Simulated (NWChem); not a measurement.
# HF/3-21G run of HBr (hydrogen bromide)

We compute energy and forces of HBr (hydrogen bromide). 

Program for the calculation: NWChem 7.3.0.

8 further runs of the same task are left out: 8 that didn't finish.

**What was measured.**

From NIST CCCBDB, for the gas: dipole moment 0.83 D.

How close the calculation comes is told below.

## (1) The system as given

HBr has 2 atoms, charge 0, and is taken as a singlet. As SMILES, `Br`. The shape is that of a PBE0-D4/def2-TZVP optimisation.

Bond lengths: Br1–H2 1.420 Å.

## (2) Energy and gradient at HF/3-21G

Input file nw.nw:

```
start nw
title "BrH"
memory 2200 mb
geometry noautosym nocenter noautoz
Br    -0.603220     0.217960    -0.305050
H      0.603220    -0.217960     0.305050
end
basis spherical bse
* library 3-21G
end
scf
singlet
rhf
thresh 1e-08
maxiter 80
noprint "final vectors analysis"
end
task scf gradient
```

Started as:

```console
nwchem nw.nw > nw.out
```

Log:

```text
[...]
  functions       =    24
[...]
  wavefunction    = RHF
[...]
         Total SCF energy =  -2560.615436429780
      One-electron energy =  -3596.842394244315
      Two-electron energy =   1023.188206862616
 Nuclear repulsion energy =     13.038750951919
        Time for solution =      0.8s
[...]
                         RHF ENERGY GRADIENTS
    atom               coordinates                        gradient
                 x          y          z           x          y          z
   1 Br     -1.139921   0.411885  -0.576461    0.004530  -0.001637   0.002291
   2 H       1.139921  -0.411885   0.576461   -0.004530   0.001637  -0.002291
[...]
```

Wall time 1.7 s (1 thread of Intel Xeon Platinum 8259CL at 2.50GHz (Skylake/Cascade Lake), shared host); peak memory 0.1 GiB.

## (3) Summary of results

At HF/3-21G:

| quantity | value |
| --- | --- |
| total energy | -2560.61544 Eh |
| dipole moment | 1.32 D |
| largest force on an atom | 0.274 eV/Å |

The largest force is 0.27 eV/Å: the shape isn't a stationary point for this species at this level. The measured dipole moment is 0.83 D (NIST CCCBDB); the computed value is 0.49 D (59 %) too high.
